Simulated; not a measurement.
# NaNb2Os: what a guessed cell relaxes into, part 4 of 4

The task: take a trial cell of NaNb2Os to zero force and stress.

DFT PBE, scalar-relativistic, plane waves, PAW.

## 6. Changing settings: basis.precision f64, preconditioner kerker_dos, eigensolver.kind davidson

Contents of input.yaml:

```yaml
crystal:
  lattice:
    - [2.8977544324, 0.0, 0.0]
    - [0.0, 2.8977544324, 0.0]
    - [0.0, 0.0, 9.6403588742]
  atoms:
    - { symbol: Na, position: [0.0, 0.0, 0.5] }
    - { symbol: Nb, position: [0.5, 0.5, 0.8126356046] }
    - { symbol: Nb, position: [0.5, 0.5, 0.1873643954] }
    - { symbol: Os, position: [0.0, 0.0, 0.0] }
basis:
  ecutwfc: 420
  precision: f64
kpoints:
  mp_grid: { grid: [16, 16, 6] }
hamiltonian:
  xc: pbe
scf:
  occupations: { method: gaussian, width: 0.1 }
  mixing: { preconditioner: kerker_dos }
  eigensolver: { kind: davidson }
output:
  forces: true
  eigenvalues: true
  stress: true
relax:
  adjacent_minimum: "off"
  f_tol: 0.01
  max_steps: 80
  cell: { stress_tol: 0.05 }
```

On the command line:

```sh
dft run input.yaml --threads 1 --pin off --max-ram 2048MiB --backend cpu --events-out ev --progress --plain --runs-dir out
```

The log of the run (excerpt; [...] marks lines left out):

```text
Warning: RAYON_NUM_THREADS=1 ignored (pool sized by the plan → 1); use --threads N
[...]
Pseudopotentials: kind: paw
Pseudopotential: Na, paw, valence charge 9, recommended cutoff 420 eV (normal), Na.paw
Pseudopotential: Nb, paw, valence charge 13, recommended cutoff 420 eV (normal), Nb.paw
Pseudopotential: Os, paw, valence charge 16, recommended cutoff 420 eV (normal), Os.paw
Functional definition: PBE
[...]
Crystal: 4 atoms, lattice volume = 80.950 Å³
[...]
  cell:  # Å, volume = 80.6501 Å³
    - [2.8907895546424065, -9.030836607970486e-34, -9.675896365682663e-34]
    - [-9.030836607970486e-34, 2.8907895546424065, 5.321743001125465e-34]
    - [-3.2190137422201115e-33, 1.7704575582210613e-33, 9.65098648879072]
  atoms:
    - { symbol: Na, position: [3.437375099751994e-34, -5.68568842028464e-35, 0.5] }
    - { symbol: Nb, position: [0.5, 0.5, 0.8113224759392069] }
    - { symbol: Nb, position: [0.5, 0.5, 0.18867752406079305] }
    - { symbol: Os, position: [-1.6719558642298222e-34, 5.218371563822892e-35, -7.029057389315e-22] }
```

Wall time 2.8 min (1 thread of Arm Neoverse V1, shared host); peak memory 0.54 GiB.

```
    run     ending  energy change  pressure (GPa)  gap (eV)  force (eV/Å)  cycles     time
 step 5  converged              0             0.0      0.00          0.00       -  2.4 min
variant  converged   0.0 meV/atom             0.0      0.00          0.00       -  2.8 min
```

Same state: the changed arithmetic precision, mixing and solver leaves the energy within 0.5 meV/atom.

## 7. Outcome

This closing draws on all 4 parts. Changes of volume or cell count from the first structure of part 1.

| quantity | value |
| --- | --- |
| symmetry at the end (tolerance 0.05 Å) | space group P4/mmm (No. 123) |
| conventional cell | a = 2.891 Å, b = 2.891 Å, c = 9.651 Å, α = 90.00°, β = 90.00°, γ = 90.00° |
| volume | 20.16 Å³/atom |
| energy over the elements | +0.32 eV/atom |
| gap on the mesh | none (metal) |

The space group P4/mmm (No. 123) is kept, and the volume per atom grows by 21.7 % from the first guess. The formation energy is positive, so the separate elements lie lower. No finished test with a distortion of lower symmetry is shown, so the end may be a saddle point. The runs treat Os without spin-orbit coupling. Other magnetic orders were not searched.
